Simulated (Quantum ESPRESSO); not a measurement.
# IrRu (P-6m2) in Quantum ESPRESSO: further runs

One crystal, IrRu, is run at these levels: PBEsol, LDA; tasks: band structure, single point, equation of state.

Program: Quantum ESPRESSO 7.5. These are calculated values, not measurements. Logs are shortened: lines on timing, memory, paths and dates and some standing lists are left out, and cuts for length are marked.

## (1) The crystal as given

The structure is hexagonal, space group P-6m2 (No. 187). The conventional cell has a = 2.725 Å, b = 2.725 Å, c = 4.331 Å, α = 90.00°, β = 90.00°, γ = 120.00°. Ir (site symmetry -6m2) is surrounded by 6 Ru at 2.68 Å and 6 Ir at 2.72 Å. Ru (site symmetry -6m2) has 6 Ir at 2.68 Å and 6 Ru at 2.72 Å as nearest neighbours.

The cell comes from a database or a generator and needn't be the stable form of this composition.

## (2) Band structure, PBEsol

Input file pw.in:

```
&CONTROL
  calculation = 'scf'
  prefix = 'pwscf'
  outdir = './tmp'
  pseudo_dir = './pseudo'
  tprnfor = .true.
  tstress = .true.
  disk_io = 'low'
/
&SYSTEM
  ibrav = 0
  celldm(1) = 8
  nat = 2
  ntyp = 2
  ecutwfc = 45
  ecutrho = 360
  nbnd = 23
  occupations = 'smearing'
  smearing = 'fd'
  degauss = 0.00367493
/
&ELECTRONS
  conv_thr = 4d-10
  electron_maxstep = 120
  mixing_beta = 0.5
/
ATOMIC_SPECIES
Ir   192.2170 ir_pbesol_v1.2.uspp.F.UPF
Ru   101.0700 ru_pbesol_v1.2.uspp.F.UPF
CELL_PARAMETERS alat
  0.6436669578396   0.0000000000000   0.0000000000000
 -0.3218334789198   0.5574319370663   0.0000000000000
  0.0000000000000   0.0000000000000   1.0229790596070
ATOMIC_POSITIONS crystal
Ir     0.0000000000    0.0000000000    0.5000000000
Ru     0.6666666667    0.3333333333    0.0000000000
K_POINTS automatic
11 11 6 0 0 0
```

Input file bands.in:

```
&CONTROL
  calculation = 'bands'
  prefix = 'pwscf'
  outdir = './tmp'
  pseudo_dir = './pseudo'
  disk_io = 'low'
  verbosity = 'high'
/
&SYSTEM
  ibrav = 0
  celldm(1) = 8
  nat = 2
  ntyp = 2
  ecutwfc = 45
  ecutrho = 360
  nbnd = 23
  occupations = 'smearing'
  smearing = 'fd'
  degauss = 0.00367493
/
&ELECTRONS
  conv_thr = 1d-08
  electron_maxstep = 120
  mixing_beta = 0.5
  diago_full_acc = .true.
  startingwfc = 'random'
/
ATOMIC_SPECIES
Ir   192.2170 ir_pbesol_v1.2.uspp.F.UPF
Ru   101.0700 ru_pbesol_v1.2.uspp.F.UPF
CELL_PARAMETERS alat
  0.6436669578396   0.0000000000000   0.0000000000000
 -0.3218334789198   0.5574319370663   0.0000000000000
  0.0000000000000   0.0000000000000   1.0229790596070
ATOMIC_POSITIONS crystal
Ir     0.0000000000    0.0000000000    0.5000000000
Ru     0.6666666667    0.3333333333    0.0000000000
K_POINTS crystal
60
 0.0000000000  0.0000000000  0.0000000000 1
 0.0714285714  0.0000000000  0.0000000000 1
 0.1428571429  0.0000000000  0.0000000000 1
 0.2142857143  0.0000000000  0.0000000000 1
 0.2857142857  0.0000000000  0.0000000000 1
 0.3571428571  0.0000000000  0.0000000000 1
 0.4285714286  0.0000000000  0.0000000000 1
 0.5000000000  0.0000000000  0.0000000000 1
 0.4583333333  0.0833333333  0.0000000000 1
 0.4166666667  0.1666666667  0.0000000000 1
 0.3750000000  0.2500000000  0.0000000000 1
 0.3333333333  0.3333333333  0.0000000000 1
 0.2962962963  0.2962962963  0.0000000000 1
 0.2592592593  0.2592592593  0.0000000000 1
 0.2222222222  0.2222222222  0.0000000000 1
 0.1851851852  0.1851851852  0.0000000000 1
 0.1481481481  0.1481481481  0.0000000000 1
 0.1111111111  0.1111111111  0.0000000000 1
 0.0740740741  0.0740740741  0.0000000000 1
 0.0370370370  0.0370370370  0.0000000000 1
 0.0000000000  0.0000000000  0.0000000000 1
 0.0000000000  0.0000000000  0.1250000000 1
 0.0000000000  0.0000000000  0.2500000000 1
 0.0000000000  0.0000000000  0.3750000000 1
 0.0000000000  0.0000000000  0.5000000000 1
 0.0625000000  0.0000000000  0.5000000000 1
 0.1250000000  0.0000000000  0.5000000000 1
 0.1875000000  0.0000000000  0.5000000000 1
 0.2500000000  0.0000000000  0.5000000000 1
 0.3125000000  0.0000000000  0.5000000000 1
 0.3750000000  0.0000000000  0.5000000000 1
 0.4375000000  0.0000000000  0.5000000000 1
 0.5000000000  0.0000000000  0.5000000000 1
 0.4666666667  0.0666666667  0.5000000000 1
 0.4333333333  0.1333333333  0.5000000000 1
 0.4000000000  0.2000000000  0.5000000000 1
 0.3666666667  0.2666666667  0.5000000000 1
 0.3333333333  0.3333333333  0.5000000000 1
 0.3030303030  0.3030303030  0.5000000000 1
 0.2727272727  0.2727272727  0.5000000000 1
 0.2424242424  0.2424242424  0.5000000000 1
 0.2121212121  0.2121212121  0.5000000000 1
 0.1818181818  0.1818181818  0.5000000000 1
 0.1515151515  0.1515151515  0.5000000000 1
 0.1212121212  0.1212121212  0.5000000000 1
 0.0909090909  0.0909090909  0.5000000000 1
 0.0606060606  0.0606060606  0.5000000000 1
 0.0303030303  0.0303030303  0.5000000000 1
 0.0000000000  0.0000000000  0.5000000000 1
 0.5000000000  0.0000000000  0.5000000000 1
 0.5000000000  0.0000000000  0.3750000000 1
 0.5000000000  0.0000000000  0.2500000000 1
 0.5000000000  0.0000000000  0.1250000000 1
 0.5000000000  0.0000000000  0.0000000000 1
 0.3333333333  0.3333333333  0.0000000000 1
 0.3333333333  0.3333333333  0.1000000000 1
 0.3333333333  0.3333333333  0.2000000000 1
 0.3333333333  0.3333333333  0.3000000000 1
 0.3333333333  0.3333333333  0.4000000000 1
 0.3333333333  0.3333333333  0.5000000000 1
```

Potentials or basis: GBRV 1.5 PBEsol.

Command:

```bash
$ OMP_NUM_THREADS=1 mpirun -n 2 pw.x -nk 2 -in pw.in > pw.out
$ OMP_NUM_THREADS=1 mpirun -n 2 pw.x -nk 2 -in bands.in > bands.out
```

pw.out:

```text
This program is part of the open-source Quantum ESPRESSO suite
     for quantum simulation of materials; please cite
         "P. Giannozzi et al., J. Phys.:Condens. Matter 21 395502 (2009);
         "P. Giannozzi et al., J. Phys.:Condens. Matter 29 465901 (2017);
         "P. Giannozzi et al., J. Chem. Phys. 152 154105 (2020);
     in publications or presentations arising from this work. More details at

     Message from routine setup:
     using ibrav=0 with symmetry is DISCOURAGED, use correct ibrav instead

     K-points division:     npool     =       2
     Subspace diagonalization in iterative solution of the eigenvalue problem:
     a serial algorithm will be used

     G-vector sticks info
     --------------------
     sticks:   dense  smooth     PW     G-vecs:    dense   smooth      PW
     Sum         661     313    109                21673     7571    1387

     Using Slab Decomposition

     bravais-lattice index     =            0
     lattice parameter (alat)  =       8.0000  a.u.
     unit-cell volume          =     187.9273 (a.u.)^3
     number of atoms/cell      =            2
     number of atomic types    =            2
     number of electrons       =        31.00
     number of Kohn-Sham states=           23
     kinetic-energy cutoff     =      45.0000  Ry
     charge density cutoff     =     360.0000  Ry
     scf convergence threshold =      4.0E-10
     mixing beta               =       0.5000
     number of iterations used =            8  plain     mixing
     Exchange-correlation= SLA  PW   PSX  PSC
                           (   1   4  10   8   0   0   0)

     celldm(1)=   8.000000  celldm(2)=   0.000000  celldm(3)=   0.000000
     celldm(4)=   0.000000  celldm(5)=   0.000000  celldm(6)=   0.000000

     crystal axes: (cart. coord. in units of alat)
               a(1) = (   0.643667   0.000000   0.000000 )
               a(2) = (  -0.321833   0.557432   0.000000 )
               a(3) = (   0.000000   0.000000   1.022979 )

     reciprocal axes: (cart. coord. in units 2 pi/alat)
               b(1) = (  1.553598  0.896970 -0.000000 )
               b(2) = (  0.000000  1.793941  0.000000 )
               b(3) = (  0.000000 -0.000000  0.977537 )

     PseudoPot. # 1 for Ir read from file:
     ir_pbesol_v1.2.uspp.F.UPF
     Pseudo is Ultrasoft + core correction, Zval = 15.0
     Generated by new atomic code, or converted to UPF format
     Using radial grid of  983 points,  7 beta functions with:
                l(1) =   0
                l(2) =   0
                l(3) =   1
                l(4) =   1
                l(5) =   1
                l(6) =   2
                l(7) =   2
     Q(r) pseudized with  8 coefficients,  rinner =    1.400   1.400   1.400
                                                       1.400   1.400

     PseudoPot. # 2 for Ru read from file:
     ru_pbesol_v1.2.uspp.F.UPF
     Pseudo is Ultrasoft + core correction, Zval = 16.0
     Generated by new atomic code, or converted to UPF format
     Using radial grid of  967 points,  6 beta functions with:
                l(1) =   0
                l(2) =   0
                l(3) =   1
                l(4) =   1
                l(5) =   2
                l(6) =   2
     Q(r) pseudized with  8 coefficients,  rinner =    1.300   1.300   1.300
                                                       1.300   1.300

     atomic species   valence    mass     pseudopotential
     Ir               15.00   192.21700     Ir( 1.00)
     Ru               16.00   101.07000     Ru( 1.00)

     12 Sym. Ops. (no inversion) found

   Cartesian axes

     site n.     atom                  positions (alat units)
         1        Ir     tau(   1) = (   0.0000000   0.0000000   0.5114895  )
         2        Ru     tau(   2) = (   0.3218335   0.1858106   0.0000000  )

     number of k points=    64  Fermi-Dirac smearing, width (Ry)=  0.0037
                       cart. coord. in units 2pi/alat
        k(    1) = (   0.0000000   0.0000000   0.0000000), wk =   0.0027548
[... 48 lines left out ...]

     iteration #  4     ecut=    45.00 Ry     beta= 0.50
     Davidson diagonalization with overlap
     ethr =  5.42E-04,  avg # of iterations =  2.8
[... 55 lines left out ...]
     negative rho (up, down):  3.839E-01 0.000E+00

     total energy              =    -375.91467457 Ry
     estimated scf accuracy    <       0.00000004 Ry

     iteration # 11     ecut=    45.00 Ry     beta= 0.50
     Davidson diagonalization with overlap
     ethr =  1.30E-10,  avg # of iterations =  1.0

     negative rho (up, down):  3.839E-01 0.000E+00

     total energy              =    -375.91467458 Ry
     estimated scf accuracy    <          4.7E-10 Ry

     iteration # 12     ecut=    45.00 Ry     beta= 0.50
     Davidson diagonalization with overlap
     ethr =  1.50E-12,  avg # of iterations =  2.1

     negative rho (up, down):  3.839E-01 0.000E+00

     End of self-consistent calculation

          k = 0.0000 0.0000 0.0000 (   965 PWs)   bands (ev):

   -48.9948 -25.6101 -25.2396 -25.2396 -19.0397 -18.5860 -18.5860  14.1722
    17.1175  20.6210  20.6210  21.0708  21.8508  21.8508  22.1276  22.1276
    24.3770  24.8627  24.8627  32.9407  34.9723  38.2688  40.6779

          k = 0.0000 0.0000 0.1629 (   971 PWs)   bands (ev):

   -48.9950 -25.6030 -25.2394 -25.2394 -19.0529 -18.5863 -18.5863  14.4411
    17.2303  20.5079  20.5079  20.9129  21.5771  21.5771  22.5877  22.5877
    23.3751  24.8671  24.8671  34.3261  34.9776  37.7718  40.6442

          k = 0.0000 0.0000 0.3258 (   984 PWs)   bands (ev):

   -48.9954 -25.5886 -25.2392 -25.2392 -19.0794 -18.5869 -18.5869  15.0903
    17.5122  20.3743  20.3743  20.5313  21.2243  21.2243  21.6514  23.3780
    23.3780  24.7107  24.7107  34.9673  37.2056  37.4718  39.4130

          k = 0.0000 0.0000-0.4888 (   990 PWs)   bands (ev):

   -48.9955 -25.5814 -25.2390 -25.2390 -19.0926 -18.5872 -18.5872  15.5053
    17.7191  20.1922  20.3422  20.3422  20.8887  21.0571  21.0571  24.0429
    24.0429  24.3143  24.3143  34.9683  37.7129  37.9749  40.9491

          k = 0.0000 0.1631 0.0000 (   963 PWs)   bands (ev):

   -48.9872 -25.6020 -25.2869 -25.2510 -19.0350 -18.6430 -18.5992  14.4944
    17.3504  20.2339  20.8844  21.3308  21.7378  21.7757  21.9407  22.0800
    22.9850  24.9772  26.7549  32.8962  34.9721  38.8228  41.0402
[... 333 lines left out ...]
   -48.8867 -25.6990 -25.5879 -25.4954 -19.1351 -18.9995 -18.9735  17.8573
    18.6051  18.9897  19.7455  20.2019  21.0145  22.4077  24.4883  24.9157
    25.1168  28.8505  29.9772  31.5461  34.9689  36.5670  37.9690

          k = 0.4237 0.8970 0.1629 (   953 PWs)   bands (ev):

   -48.8867 -25.7003 -25.5885 -25.4977 -19.1328 -18.9987 -18.9693  17.9728
    18.6913  18.9551  19.4729  20.3147  21.0707  22.3740  24.4187  24.5480
    25.0214  29.1730  30.2943  32.1254  34.9640  35.5767  36.4181

          k = 0.4237 0.8970 0.3258 (   961 PWs)   bands (ev):

   -48.8866 -25.7029 -25.5895 -25.5022 -19.1284 -18.9968 -18.9609  18.1544
    18.7393  19.0719  19.2342  20.3799  21.1079  22.3410  23.2180  24.6812
    25.0917  30.0997  30.8206  33.3087  33.8927  34.9759  35.3115

          k = 0.4237 0.8970-0.4888 (   950 PWs)   bands (ev):

   -48.8866 -25.7042 -25.5900 -25.5044 -19.1264 -18.9956 -18.9568  18.3540
    18.3984  19.2579  19.4460  20.3190  21.0730  22.3230  22.6464  24.7912
    25.0447  31.0347  31.1945  32.2714  34.6706  34.9333  34.9890

     the Fermi energy is    24.2379 ev

!    total energy              =    -375.91467458 Ry
     estimated scf accuracy    <          3.7E-12 Ry
     smearing contrib. (-TS)   =      -0.00083922 Ry
     internal energy E=F+TS    =    -375.91383535 Ry

     The total energy is F=E-TS. E is the sum of the following terms:
     one-electron contribution =     -40.82622859 Ry
     hartree contribution      =      46.21266694 Ry
     xc contribution           =     -75.95230014 Ry
     ewald contribution        =    -305.34797356 Ry

     convergence has been achieved in  12 iterations

     negative rho (up, down):  3.839E-01 0.000E+00

     Forces acting on atoms (cartesian axes, Ry/au):

     atom    1 type  1   force =     0.00000000    0.00000000    0.00000000
     atom    2 type  2   force =     0.00000000    0.00000000    0.00000000

     Total force =     0.000000     Total SCF correction =     0.000000

     Computing stress (Cartesian axis) and pressure

     negative rho (up, down):  3.839E-01 0.000E+00
          total   stress  (Ry/bohr**3)                   (kbar)     P=      -63.06
  -0.00039130   0.00000000   0.00000000          -57.56        0.00        0.00
   0.00000000  -0.00039130   0.00000000            0.00      -57.56        0.00
   0.00000000   0.00000000  -0.00050340            0.00        0.00      -74.05

=------------------------------------------------------------------------------=
   JOB DONE.
=------------------------------------------------------------------------------=
```

It took 26 s on 2 MPI ranks of Arm Neoverse V2, shared host; peak memory 0.26 GiB.

What came out:

```yaml
Free_energy: -5114.5797 eV
Pressure: -6.3 GPa
Band_gap_on_the_k_mesh: none (metal or under the smearing width)
```

Levels at the corners of the path, in eV from the Fermi level:
| point | band 13 | band 14 | band 15 | band 16 | band 17 | band 18 |
| --- | --- | --- | --- | --- | --- | --- |
| Γ | -2.39 | -2.39 | -2.11 | -2.11 | 0.14 | 0.62 |
| M | -2.79 | -2.30 | 0.82 | 1.38 | 1.41 | 3.30 |
| K | -3.28 | -1.74 | 0.40 | 0.43 | 0.85 | 4.65 |
| Γ | -2.39 | -2.39 | -2.11 | -2.11 | 0.14 | 0.62 |
| A | -3.35 | -3.18 | -3.18 | -0.19 | -0.19 | 0.08 |
| L | -1.44 | -0.62 | -0.17 | 0.97 | 1.35 | 2.27 |
| H | -3.06 | -1.97 | -1.70 | 0.48 | 0.75 | 7.55 |
| A | -3.35 | -3.18 | -3.18 | -0.19 | -0.19 | 0.08 |
| L | -1.44 | -0.62 | -0.17 | 0.97 | 1.35 | 2.27 |
| M | -2.79 | -2.30 | 0.82 | 1.38 | 1.41 | 3.30 |
| K | -3.28 | -1.74 | 0.40 | 0.43 | 0.85 | 4.65 |
| H | -3.06 | -1.97 | -1.70 | 0.48 | 0.75 | 7.55 |

Caveat: spin-orbit coupling is left out, which moves the levels of the heavy elements.

## (3) Single point, LDA, 13.09 Å³/atom

Input file pw.in:

```
&CONTROL
  calculation = 'scf'
  prefix = 'pwscf'
  outdir = './tmp'
  pseudo_dir = './pseudo'
  tprnfor = .true.
  tstress = .true.
  disk_io = 'nowf'
/
&SYSTEM
  ibrav = 0
  nat = 2
  ntyp = 2
  ecutwfc = 45
  ecutrho = 360
  nbnd = 23
  occupations = 'smearing'
  smearing = 'fd'
  degauss = 0.00367493
/
&ELECTRONS
  conv_thr = 4d-10
  electron_maxstep = 120
  mixing_beta = 0.5
/
ATOMIC_SPECIES
Ir   192.2170 ir_lda_v1.2.uspp.F.UPF
Ru   101.0700 ru_lda_v1.2.uspp.F.UPF
CELL_PARAMETERS angstrom
   2.6692850454    0.0000000000    0.0000000000
  -1.3346425227    2.3116686592    0.0000000000
   0.0000000000    0.0000000000    4.2422912537
ATOMIC_POSITIONS crystal
Ir     0.0000000000    0.0000000000    0.5000000000
Ru     0.6666666667    0.3333333333    0.0000000000
K_POINTS automatic
11 11 6 0 0 0
```

Potentials or basis: GBRV 1.5 LDA.

Command:

```bash
$ OMP_NUM_THREADS=1 mpirun -n 2 pw.x -nk 2 -in pw.in > pw.out
```

Wall time 14 s (2 MPI ranks of Arm Neoverse V2, shared host); peak memory 0.26 GiB.

It converged, with:

- Free energy: -5120.2195 eV
- Pressure: 12.0 GPa
- Band gap on the k mesh: none (metal or under the smearing width)

(Continued in part 2 of 2.)
